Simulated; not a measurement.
# ScSb2P3: one candidate of a structure search, part 2 of 4

Where does this trial cell of ScSb2P3 go when cell and atoms are let free?

DFT PBE, scalar-relativistic, plane waves, PAW. Earlier steps stand in the parts before.

**3. Coarse relaxation**

input.yaml

```yaml
crystal:
  lattice:
    - [6.03783672, 0.0, 0.0]
    - [-3.01891836, 5.22891998, 0.0]
    - [0.0, 0.0, 4.45943516]
  atoms:
    - { symbol: Sc, position: [0.0, 0.0, 0.19263026] }
    - { symbol: Sb, position: [0.66666667, 0.33333333, 0.49614772] }
    - { symbol: Sb, position: [0.33333333, 0.66666667, 0.49614772] }
    - { symbol: P, position: [0.0, 0.5, 0.99502307] }
    - { symbol: P, position: [0.5, 0.0, 0.99502307] }
    - { symbol: P, position: [0.5, 0.5, 0.99502307] }
basis:
  ecutwfc: 420
kpoints:
  mp_grid: { grid: [3, 3, 4] }
hamiltonian:
  xc: pbe
scf:
  occupations: { method: gaussian, width: 0.1 }
  lower_state_search: "off"
output:
  forces: true
  stress: true
  eigenvalues: true
relax:
  adjacent_minimum: "off"
  f_tol: 0.04
  max_steps: 70
  cell: { stress_tol: 0.4 }
```

On the command line:

```console
$ dft run input.yaml --threads 1 --pin off --max-ram 2560MiB --backend cpu --events-out ev --progress --plain --runs-dir out
```

Output:

```text
Warning: RAYON_NUM_THREADS=1 ignored (pool sized by the plan → 1); use --threads N
Engine: dft, x86_64-unknown-linux-gnu
Pseudopotentials: kind: paw
Pseudopotential: Sc, paw, valence charge 11, recommended cutoff 420 eV (normal), Sc.paw
Pseudopotential: Sb, paw, valence charge 15, recommended cutoff 420 eV (normal), Sb.paw
Pseudopotential: P, paw, valence charge 5, recommended cutoff 420 eV (normal), P.paw
Functional definition: PBE
  parameter kappa = 0.804
  parameter beta = 0.06672455060314922
  exchange = pbe_x(kappa = kappa, mu = beta*pi^2/3)
  correlation = pbe_c(beta = beta)
Crystal: 6 atoms, lattice volume = 140.790 Å³
Basis set: ecut = 420 eV, 2733 PW (Γ), exchange–correlation on 90×90×60 points (8 copies of the dense FFT grid, shifted against one another)
Bands: 34, of which v1, the nominal top of the filled ones, is band 28 counted from 1 (27 counted from 0)
Symmetry: 12 space group operations
Space group: P6mm (ITA 183), of the structure as read, at distance tolerance 5.2e-5 Å
k-points: 9 of 36 (time reversal used)
Non-local potential: Sc, projectors of the file, l = 0: 3, l = 1: 2, l = 2: 3, l = 3: 1
Non-local potential: Sb, projectors of the file, l = 0: 2, l = 1: 2, l = 2: 2, l = 3: 2
Non-local potential: P, projectors of the file, l = 0: 2, l = 1: 2, l = 2: 2
PAW form: soft (Blöchl's): semilocal exchange-correlation on the pseudo side does not see the compensation charge
PAW one-centre angular grid: Sc, 590 points (default); XC on 64 Gauss nodes
PAW one-centre angular grid: Sb, 590 points (default); XC on 64 Gauss nodes
PAW one-centre angular grid: P, 110 points (default); XC on 64 Gauss nodes
Initial density: superposition of atomic densities (neutral atoms: chi_scale 0, normalization atom), corrected by the library's trained network
Initial wavefunctions: pseudopotential atomic-orbital guess
Functional: x = pbe(κ = 0.804, μ = 0.2195149727645171), c = pbe(β = 0.06672455060314922)
SCF iter   1: F=—  HF=-17369.653118 eV  |F-HF|=—  |Δ(HF+E_count)|=         —  Δρ=6.63e-3  dr2=2.13e-1  ethr=1.77e-3  ⟨swp⟩=7.0  Hψ=1437  notcnv=0
preconditioner: auto → Resta (q_TF=auto, 2.340 Å⁻¹)  ε∞=7.8  [insulator: Δε(μ)=0.100 eV  Ē_g=6.331 eV  σ=0.100 eV  W_gap=0.50  n_scr=26 (ndim 8)  ℏωp=16.6 eV  f_vac=0.000  D(μ)=6.45/eV (n_scr^D=58)  ε∞_Penn≈7.8]
SCF iter   2: F=—  HF=-17369.625066 eV  |F-HF|=—  |Δ(HF+E_count)|=   2.81e-2  Δρ=2.94e-3  dr2=4.42e-2  ethr=3.80e-4  ⟨swp⟩=1.8  Hψ=411  notcnv=0  defer=5
preconditioner: auto → Kerker (q_TF=auto, 2.340 Å⁻¹)  [metal: Δε(μ)=0.103 eV  Ē_g=6.279 eV  σ=0.100 eV  W_gap=0.50  n_scr=26 (ndim 8)  ℏωp=16.6 eV  f_vac=0.000  D(μ)=6.36/eV (n_scr^D=58)]
SCF iter   3: F=—  HF=-17369.618536 eV  |F-HF|=—  |Δ(HF+E_count)|=   6.53e-3  Δρ=7.87e-4  dr2=1.66e-3  ethr=7.89e-5  ⟨swp⟩=2.0  Hψ=368  notcnv=0  defer=5
SCF iter   4: F=—  HF=-17369.618489 eV  |F-HF|=—  |Δ(HF+E_count)|=   4.71e-5  Δρ=4.15e-4  dr2=8.46e-4  ethr=2.96e-6  ⟨swp⟩=2.7  Hψ=411  notcnv=0  defer=5
SCF iter   5: F=—  HF=-17369.618404 eV  |F-HF|=—  |Δ(HF+E_count)|=   8.53e-5  Δρ=8.00e-5  dr2=2.58e-5  ethr=1.51e-6  ⟨swp⟩=2.0  Hψ=329  notcnv=0  defer=5
SCF iter   6: F=—  HF=-17369.618402 eV  |F-HF|=—  |Δ(HF+E_count)|=   1.06e-6  Δρ=3.06e-5  dr2=3.02e-6  ethr=4.61e-8  ⟨swp⟩=2.2  Hψ=552  notcnv=0  defer=8
SCF iter   7: F=—  HF=-17369.618403 eV  |F-HF|=—  |Δ(HF+E_count)|=   1.02e-7  Δρ=1.10e-5  dr2=2.88e-7  ethr=5.38e-9  ⟨swp⟩=2.4  Hψ=453  notcnv=0  defer=8
SCF iter   8: F=-17369.618403 eV  HF=-17369.618403 eV  |F-HF|=1.61e-8  |Δ(HF+E_count)|=   6.14e-9  Δρ=2.93e-6  dr2=2.77e-8  ethr=1.79e-10  ⟨swp⟩=10.4  Hψ=1486  notcnv=0
SCF 1 converged in 8 iterations: F = -17369.618403 eV  dr2 = 2.77e-8
relax step   1: F+E_penalty+E_count = -17369.61840255 eV  Δ(F+E_penalty+E_count) = +0.000e0 eV  max|allowed force component| = 8.579e-1 eV/Å  Δτ_max = 0.0000 Å  P = -2.770 GPa  Ω = 140.790 Å³  (8 SCF iters, dr2 threshold 1.00e-7 eV, accepted)
Crystal: 6 atoms, lattice volume = 134.848 Å³
Basis set: ecut = 420 eV, 2595 PW (Γ), exchange–correlation on 90×90×60 points (8 copies of the dense FFT grid, shifted against one another)
Initial density: handed on by an earlier stage of this run
Initial wavefunctions: those handed on with the density
iter 1 solved again at ethr=2.74e-4 eV; its pass at ethr=3.10e-3 eV (dr2=1.53e-1 eV) is discarded
SCF iter   1: F=—  HF=-17370.059131 eV  |F-HF|=—  |Δ(HF+E_count)|=         —  Δρ=8.08e-3  dr2=1.54e-1  ethr=2.74e-4  ⟨swp⟩=1.9  Hψ=1955  notcnv=0
preconditioner: auto → Resta (q_TF=auto, 2.357 Å⁻¹)  ε∞=7.9  [insulator: Δε(μ)=0.229 eV  Ē_g=6.438 eV  σ=0.100 eV  W_gap=0.59  n_scr=26 (ndim 8)  ℏωp=16.9 eV  f_vac=0.000  D(μ)=4.58/eV (n_scr^D=32)  ε∞_Penn≈7.9]
SCF iter   2: F=—  HF=-17370.032987 eV  |F-HF|=—  |Δ(HF+E_count)|=   2.61e-2  Δρ=4.20e-3  dr2=4.27e-2  ethr=2.74e-4  ⟨swp⟩=2.1  Hψ=358  notcnv=0
SCF iter   3: F=—  HF=-17370.024711 eV  |F-HF|=—  |Δ(HF+E_count)|=   8.28e-3  Δρ=5.61e-4  dr2=6.48e-4  ethr=7.63e-5  ⟨swp⟩=2.3  Hψ=411  notcnv=0
SCF iter   4: F=—  HF=-17370.024839 eV  |F-HF|=—  |Δ(HF+E_count)|=   1.29e-4  Δρ=1.86e-4  dr2=7.34e-5  ethr=1.16e-6  ⟨swp⟩=2.1  Hψ=452  notcnv=0
SCF iter   5: F=—  HF=-17370.024845 eV  |F-HF|=—  |Δ(HF+E_count)|=   5.38e-6  Δρ=4.28e-5  dr2=5.44e-6  ethr=1.31e-7  ⟨swp⟩=2.1  Hψ=528  notcnv=0
SCF iter   6: F=-17370.024846 eV  HF=-17370.024846 eV  |F-HF|=2.80e-8  |Δ(HF+E_count)|=   1.10e-6  Δρ=1.52e-5  dr2=5.24e-7  ethr=1.07e-9  ⟨swp⟩=9.3  Hψ=1499  notcnv=0
SCF 2 converged in 6 iterations: F = -17370.024846 eV  dr2 = 5.24e-7
relax step   2: F+E_penalty+E_count = -17370.02484587 eV  Δ(F+E_penalty+E_count) = -4.064e-1 eV  max|allowed force component| = 4.979e-1 eV/Å  Δτ_max = 0.1968 Å  P = -0.397 GPa  Ω = 134.848 Å³  energy of the carried Pulay correction = +1.076e-3 eV  (6 SCF iters, dr2 threshold 6.00e-7 eV, accepted)
Crystal: 6 atoms, lattice volume = 132.626 Å³
Basis set: ecut = 420 eV, 2631 PW (Γ), exchange–correlation on 90×90×60 points (8 copies of the dense FFT grid, shifted against one another)
iter 1 solved again at ethr=3.09e-4 eV; its pass at ethr=3.10e-3 eV (dr2=1.73e-1 eV) is discarded
SCF iter   1: F=—  HF=-17370.365043 eV  |F-HF|=—  |Δ(HF+E_count)|=         —  Δρ=9.83e-3  dr2=1.75e-1  ethr=3.09e-4  ⟨swp⟩=1.6  Hψ=1985  notcnv=0
preconditioner: auto → Kerker (q_TF=auto, 2.363 Å⁻¹)  [metal: Δε(μ)=0.035 eV  Ē_g=6.596 eV  σ=0.100 eV  W_gap=0.19  n_scr=26 (ndim 8)  ℏωp=17.1 eV  f_vac=0.000  D(μ)=2.71/eV (n_scr^D=20)]
SCF iter   2: F=—  HF=-17370.333222 eV  |F-HF|=—  |Δ(HF+E_count)|=   3.18e-2  Δρ=5.31e-3  dr2=5.49e-2  ethr=3.09e-4  ⟨swp⟩=2.3  Hψ=368  notcnv=0
SCF iter   3: F=—  HF=-17370.319210 eV  |F-HF|=—  |Δ(HF+E_count)|=   1.40e-2  Δρ=9.30e-4  dr2=2.54e-3  ethr=9.80e-5  ⟨swp⟩=2.2  Hψ=463  notcnv=0
SCF iter   4: F=—  HF=-17370.318805 eV  |F-HF|=—  |Δ(HF+E_count)|=   4.05e-4  Δρ=2.92e-4  dr2=2.13e-4  ethr=4.54e-6  ⟨swp⟩=2.0  Hψ=382  notcnv=0
SCF iter   5: F=—  HF=-17370.318843 eV  |F-HF|=—  |Δ(HF+E_count)|=   3.80e-5  Δρ=8.45e-5  dr2=2.63e-5  ethr=3.81e-7  ⟨swp⟩=2.0  Hψ=348  notcnv=0
SCF iter   6: F=—  HF=-17370.318846 eV  |F-HF|=—  |Δ(HF+E_count)|=   2.94e-6  Δρ=3.22e-5  dr2=3.12e-6  ethr=4.70e-8  ⟨swp⟩=2.0  Hψ=449  notcnv=0
SCF iter   7: F=-17370.318847 eV  HF=-17370.318847 eV  |F-HF|=1.08e-8  |Δ(HF+E_count)|=   4.84e-7  Δρ=8.85e-6  dr2=1.47e-7  ethr=1.07e-9  ⟨swp⟩=11.4  Hψ=1438  notcnv=0
SCF 3 converged in 7 iterations: F = -17370.318847 eV  dr2 = 1.47e-7
relax step   3: F+E_penalty+E_count = -17370.31884655 eV  Δ(F+E_penalty+E_count) = -2.940e-1 eV  max|allowed force component| = 1.310e-1 eV/Å  Δτ_max = 0.1855 Å  P = +0.736 GPa  Ω = 132.626 Å³  energy of the carried Pulay correction = +1.490e-3 eV  (7 SCF iters, dr2 threshold 6.00e-7 eV, accepted)
Crystal: 6 atoms, lattice volume = 135.120 Å³
Basis set: ecut = 420 eV, 2645 PW (Γ), exchange–correlation on 90×90×60 points (8 copies of the dense FFT grid, shifted against one another)
iter 1 solved again at ethr=6.91e-5 eV; its pass at ethr=3.10e-3 eV (dr2=3.87e-2 eV) is discarded
SCF iter   1: F=—  HF=-17370.348951 eV  |F-HF|=—  |Δ(HF+E_count)|=         —  Δρ=4.94e-3  dr2=3.88e-2  ethr=6.91e-5  ⟨swp⟩=1.7  Hψ=1679  notcnv=0
preconditioner: auto → Kerker (q_TF=auto, 2.356 Å⁻¹)  [metal: Δε(μ)=0.093 eV  Ē_g=6.585 eV  σ=0.100 eV  W_gap=0.41  n_scr=26 (ndim 8)  ℏωp=16.9 eV  f_vac=0.000  D(μ)=3.03/eV (n_scr^D=20)]
SCF iter   2: F=—  HF=-17370.339952 eV  |F-HF|=—  |Δ(HF+E_count)|=   9.00e-3  Δρ=2.53e-3  dr2=1.05e-2  ethr=6.91e-5  ⟨swp⟩=1.9  Hψ=397  notcnv=0
SCF iter   3: F=—  HF=-17370.337386 eV  |F-HF|=—  |Δ(HF+E_count)|=   2.57e-3  Δρ=7.74e-4  dr2=1.67e-3  ethr=1.88e-5  ⟨swp⟩=2.0  Hψ=467  notcnv=0
SCF iter   4: F=—  HF=-17370.337166 eV  |F-HF|=—  |Δ(HF+E_count)|=   2.20e-4  Δρ=3.21e-4  dr2=2.53e-4  ethr=2.99e-6  ⟨swp⟩=2.0  Hψ=424  notcnv=0
SCF iter   5: F=—  HF=-17370.336957 eV  |F-HF|=—  |Δ(HF+E_count)|=   2.09e-4  Δρ=1.05e-4  dr2=2.81e-5  ethr=4.52e-7  ⟨swp⟩=2.0  Hψ=344  notcnv=0
SCF iter   6: F=—  HF=-17370.336958 eV  |F-HF|=—  |Δ(HF+E_count)|=   1.42e-7  Δρ=2.75e-5  dr2=2.43e-6  ethr=5.02e-8  ⟨swp⟩=2.1  Hψ=378  notcnv=0
SCF iter   7: F=-17370.336959 eV  HF=-17370.336958 eV  |F-HF|=6.36e-8  |Δ(HF+E_count)|=   8.46e-7  Δρ=8.80e-6  dr2=1.94e-7  ethr=1.07e-9  ⟨swp⟩=8.3  Hψ=1446  notcnv=0
SCF 4 converged in 7 iterations: F = -17370.336959 eV  dr2 = 1.94e-7
relax step   4: F+E_penalty+E_count = -17370.33695852 eV  Δ(F+E_penalty+E_count) = -1.811e-2 eV  max|allowed force component| = 4.178e-2 eV/Å  Δτ_max = 0.0999 Å  P = -0.223 GPa  Ω = 135.120 Å³  energy of the carried Pulay correction = +1.026e-3 eV  (7 SCF iters, dr2 threshold 6.00e-7 eV, accepted)
Crystal: 6 atoms, lattice volume = 134.977 Å³
Basis set: ecut = 420 eV, 2657 PW (Γ), exchange–correlation on 90×90×60 points (8 copies of the dense FFT grid, shifted against one another)
iter 1 solved again at ethr=2.11e-5 eV; its pass at ethr=3.10e-3 eV (dr2=1.18e-2 eV) is discarded
SCF iter   1: F=—  HF=-17370.343885 eV  |F-HF|=—  |Δ(HF+E_count)|=         —  Δρ=2.66e-3  dr2=1.20e-2  ethr=2.11e-5  ⟨swp⟩=1.7  Hψ=1605  notcnv=0
preconditioner: auto → Kerker (q_TF=auto, 2.356 Å⁻¹)  [metal: Δε(μ)=0.069 eV  Ē_g=6.585 eV  σ=0.100 eV  W_gap=0.37  n_scr=26 (ndim 8)  ℏωp=16.9 eV  f_vac=0.000  D(μ)=4.04/eV (n_scr^D=26)]
SCF iter   2: F=—  HF=-17370.341495 eV  |F-HF|=—  |Δ(HF+E_count)|=   2.39e-3  Δρ=1.28e-3  dr2=2.53e-3  ethr=2.11e-5  ⟨swp⟩=2.0  Hψ=439  notcnv=0
SCF iter   3: F=—  HF=-17370.340939 eV  |F-HF|=—  |Δ(HF+E_count)|=   5.56e-4  Δρ=5.67e-4  dr2=8.34e-4  ethr=4.52e-6  ⟨swp⟩=2.0  Hψ=458  notcnv=0
SCF iter   4: F=—  HF=-17370.340819 eV  |F-HF|=—  |Δ(HF+E_count)|=   1.21e-4  Δρ=1.57e-4  dr2=4.95e-5  ethr=1.49e-6  ⟨swp⟩=2.0  Hψ=350  notcnv=0
SCF iter   5: F=—  HF=-17370.340773 eV  |F-HF|=—  |Δ(HF+E_count)|=   4.53e-5  Δρ=5.27e-5  dr2=6.91e-6  ethr=8.84e-8  ⟨swp⟩=2.1  Hψ=402  notcnv=0
SCF iter   6: F=—  HF=-17370.340774 eV  |F-HF|=—  |Δ(HF+E_count)|=   6.27e-7  Δρ=1.30e-5  dr2=5.90e-7  ethr=1.23e-8  ⟨swp⟩=2.1  Hψ=362  notcnv=0
SCF iter   7: F=-17370.340774 eV  HF=-17370.340774 eV  |F-HF|=1.70e-8  |Δ(HF+E_count)|=   1.36e-7  Δρ=3.99e-6  dr2=3.50e-8  ethr=9.48e-10  ⟨swp⟩=6.8  Hψ=1289  notcnv=0
SCF 5 converged in 7 iterations: F = -17370.340774 eV  dr2 = 3.50e-8
relax step   5: F+E_penalty+E_count = -17370.34077427 eV  Δ(F+E_penalty+E_count) = -3.816e-3 eV  max|allowed force component| = 3.121e-3 eV/Å  Δτ_max = 0.0450 Å  P = +0.032 GPa  Ω = 134.977 Å³  energy of the carried Pulay correction = +1.052e-3 eV  (7 SCF iters, dr2 threshold 5.31e-7 eV, accepted)
Basis set: ecut = 420 eV, 2657 PW (Γ), exchange–correlation on 80×80×72 points (8 copies of the dense FFT grid, shifted against one another)
Initial wavefunctions: pseudopotential atomic-orbital guess (no wavefunctions were taken with the density)
iter 1 solved again at ethr=3.74e-7 eV; its pass at ethr=3.10e-3 eV (dr2=2.09e-4 eV) is discarded
SCF iter   1: F=—  HF=-17370.341608 eV  |F-HF|=—  |Δ(HF+E_count)|=         —  Δρ=1.14e-4  dr2=1.86e-6  ethr=3.74e-7  ⟨swp⟩=3.6  Hψ=2076  notcnv=0
preconditioner: auto → Kerker (q_TF=auto, 2.356 Å⁻¹)  [metal: Δε(μ)=0.076 eV  Ē_g=6.600 eV  σ=0.100 eV  W_gap=0.40  n_scr=26 (ndim 8)  ℏωp=16.9 eV  f_vac=0.000  D(μ)=3.97/eV (n_scr^D=26)]
SCF iter   2: F=—  HF=-17370.341644 eV  |F-HF|=—  |Δ(HF+E_count)|=   3.64e-5  Δρ=6.10e-5  dr2=5.64e-7  ethr=3.32e-9  ⟨swp⟩=2.1  Hψ=461  notcnv=0
SCF iter   3: F=—  HF=-17370.341648 eV  |F-HF|=—  |Δ(HF+E_count)|=   3.66e-6  Δρ=3.74e-6  dr2=1.12e-8  ethr=1.01e-9  ⟨swp⟩=2.0  Hψ=459  notcnv=0
SCF iter   4: F=-17370.341648 eV  HF=-17370.341648 eV  |F-HF|=4.73e-10  |Δ(HF+E_count)|=   7.72e-9  Δρ=1.37e-6  dr2=3.62e-9  ethr=6.86e-12  ⟨swp⟩=6.9  Hψ=1281  notcnv=0
SCF 6 converged in 4 iterations: F = -17370.341648 eV  dr2 = 3.62e-9
relax step   6: F+E_penalty+E_count = -17370.34164786 eV  Δ(F+E_penalty+E_count) = -8.736e-4 eV  max|allowed force component| = 3.110e-3 eV/Å  Δτ_max = 0.0000 Å  P = +0.050 GPa  Ω = 134.977 Å³  stress off target by 8.34e-2 GPa  SCF on the basis re-selected at this cell (its energy is not comparable with the rows above)  (4 SCF iters)
basis re-selected at this cell: Δ(F+E_penalty+E_count) = -8.736e-4 eV, ΔP = +0.018 GPa vs the last step (what re-selecting the basis moved, of the pressure what is left beyond the Pulay correction that the steps carried, after the strain that the cell walked since its last selection, with what the two solves' SCF thresholds leave and, on support functions, any second-order correction that the steps lacked; it is no measure of the basis error at this ecutwfc). The dense FFT grid was sized anew with the basis: this SCF ran on 40×40×36 points, the steps before it on 45×45×30, so part of this shift can come from that change (see relax.cell in the input reference). This SCF's stress stands 8.34e-2 GPa from its target on what of the cell is left free (relax.cell.stress_tol is 4.00e-1 GPa) and its largest allowed force component is 3.11e-3 eV/Å (relax.f_tol is 4.00e-2 eV/Å): within both
SCF converged after 4 iterations
Free energy (F): -17370.341648 eV
Harris-Foulkes:  -17370.341648 eV  (|F-HF|=4.73e-10)
Internal energy: -17370.321798 eV  (E = F + TS)
E sigma→0 (E₀):  -17370.331723 eV
Entropy (-TS):   -0.019850 eV (-3.308 meV/atom)
Fermi energy:    9.705400 eV
--- Per-component energies (eV) ---
  E_band       = -468.381464
  E_kinetic    = 881.540890
  E_local      = -4412.527000  (includes V_loc(G=0)·N_el)
  E_nonlocal   = 907.446865
  E_hartree    = 1890.850788
  E_xc         = -564.837849
  E_vxc        = -502.971008  (∫ρ·V_xc dr)
  E_paw        = -11811.898566  (= ΣΔE_a)
  E_vpaw       = -1123.573708  (= ΣTr[D̂ρ^β])
  E_aug_tail   = 0.000018  (compensation charges beyond the density's cutoff)
  E_ewald      = -4260.896945
  E_smearing   = -0.019850  (= −TS)
  E_closure    = 0.000000  (closes the sum)
  Σ components = -17370.341648   (vs F -17370.341648, Δ=0.00e0)
--- Forces (eV/Å), atoms counted from 1 ---
  atom   1  Sc     0.00000000    -0.00000000    -0.00018156
  atom   2  Sb     0.00000000     0.00000000     0.00310375
  atom   3  Sb     0.00000000    -0.00000000     0.00310375
  atom   4  P      0.00000000     0.00000000    -0.00202150
  atom   5  P     -0.00000000    -0.00000000    -0.00202150
  atom   6  P      0.00000000     0.00000000    -0.00202150
  max |Σ_I F_I| component: 3.86e-5 eV/Å
--- Stress (GPa, compression-positive) ---
        0.033745      -0.000000       0.000000
        0.000000       0.033745      -0.000000
        0.000000      -0.000000       0.083389
  P = ⅓ Tr σ = 0.0503 GPa (0.503 kbar)
--- Band table (eV; the first three rows and the last of 9) ---
  k-point 0: bands = ["-40.6560", "-19.6486", "-19.6339", "-19.6339", "-19.6327", "-19.6327", "-19.6114", "-19.6114", "-19.6099", "-19.5996", "-19.5996", "-19.4865", "-19.1605", "-19.1605", "-4.0957", "0.3829", "0.3829", "0.7130", "1.4317", "3.5913", "5.2598", "5.2598", "6.2648", "7.9964", "7.9964", "8.3501", "8.3501", "8.3999", "9.6279", "10.2296", "10.2296", "11.1076", "11.4403", "11.4403"]
  k-point 1: bands = ["-40.6559", "-19.6474", "-19.6340", "-19.6340", "-19.6330", "-19.6330", "-19.6116", "-19.6116", "-19.6090", "-19.5995", "-19.5995", "-19.4874", "-19.1604", "-19.1604", "-3.7574", "-0.3436", "0.5574", "0.5574", "1.0793", "4.3609", "5.4573", "5.4573", "5.9623", "5.9623", "6.0982", "9.2563", "9.2563", "10.1106", "10.9118", "10.9118", "11.0422", "11.0795", "11.5563", "11.5563"]
  k-point 2: bands = ["-40.6559", "-19.6463", "-19.6341", "-19.6341", "-19.6333", "-19.6333", "-19.6119", "-19.6119", "-19.6081", "-19.5994", "-19.5994", "-19.4883", "-19.1603", "-19.1603", "-3.1509", "-1.6729", "0.7644", "0.7644", "1.8403", "2.8412", "5.0563", "5.0563", "5.7109", "5.7109", "8.5221", "8.5221", "9.4752", "10.0616", "11.3781", "11.3781", "11.3791", "11.8617", "11.9245", "11.9245"]
  k-point 8: bands = ["-40.6559", "-19.6546", "-19.6435", "-19.6435", "-19.6359", "-19.6230", "-19.6230", "-19.6095", "-19.6001", "-19.6001", "-19.5783", "-19.4879", "-19.1617", "-19.1617", "-1.8212", "-1.8212", "-0.4414", "-0.4414", "0.4231", "4.3413", "5.9101", "5.9101", "6.4712", "7.7945", "7.7945", "8.8714", "8.8714", "10.5658", "10.6560", "11.0837", "11.0837", "11.0880", "11.1760", "11.1760"]
--- Relaxed structure (5 steps of the walk, 5 accepted, 1 SCFs on fresh bases) ---
  F+E_penalty+E_count = -17370.34164786 eV   max|allowed force component| = 3.110e-3 eV/Å   (the final SCF, on the basis selected at the relaxed cell)
  cell:  # Å, volume = 134.9773 Å³
    - [5.6671650377816185, 3.300165335328968e-33, -1.4901827078160404e-33]
    - [-2.8335825188908093, 4.90790889015788, 2.596190679443599e-18]
    - [-1.7059633909017323e-33, 2.214136769824144e-18, 4.8528654725005165]
  atoms:
    - { symbol: Sc, position: [-9.327553183453019e-19, -1.865510636690604e-18, 0.07441572115564762] }
    - { symbol: Sb, position: [0.6666666666666666, 0.3333333333333333, 0.5238526326253559] }
    - { symbol: Sb, position: [0.3333333333333333, 0.6666666666666666, 0.5238526326253559] }
    - { symbol: P, position: [-2.291678552261447e-19, 0.5, 1.015957974531214] }
    - { symbol: P, position: [0.5, 3.303678842117911e-19, 1.015957974531214] }
    - { symbol: P, position: [0.5, 0.5, 1.015957974531214] }
```

Wall time 21 s (1 thread of AMD EPYC 7R43 (Zen 3), shared host); peak memory 0.45 GiB.

Relaxation path:

```csv
step,energy from step 1 (eV/cell),largest force component (eV/Å),pressure (GPa),volume (Å³)
1,0.0000,0.8579,-2.77,140.79
2,-0.4064,0.4979,-0.40,134.85
3,-0.7004,0.1310,0.74,132.63
4,-0.7186,0.0418,-0.22,135.12
5,-0.7224,0.0031,0.03,134.98
6,-0.7232,0.0031,0.05,134.98
```

Step 1 is the start. Step 6 repeats the geometry before it on a plane-wave basis chosen anew for that cell, so its energy need not be comparable with the rows above.

|  | before | after | change |
| --- | --- | --- | --- |
| a (Å) | 6.038 | 5.667 | -6.1 % |
| b (Å) | 6.038 | 5.667 | -6.1 % |
| c (Å) | 4.459 | 4.853 | +8.8 % |
| volume (Å³/atom) | 23.47 | 22.50 | -4.1 % |
| shortest distance (Å) | 2.826 | 2.834 | +0.3 % |
| space group (0.01 Å) | P6mm | P6mm | same |

The run keeps the 12 symmetry operations of the start, so it could not have lowered the symmetry.

(Continued in part 3 of 4.)
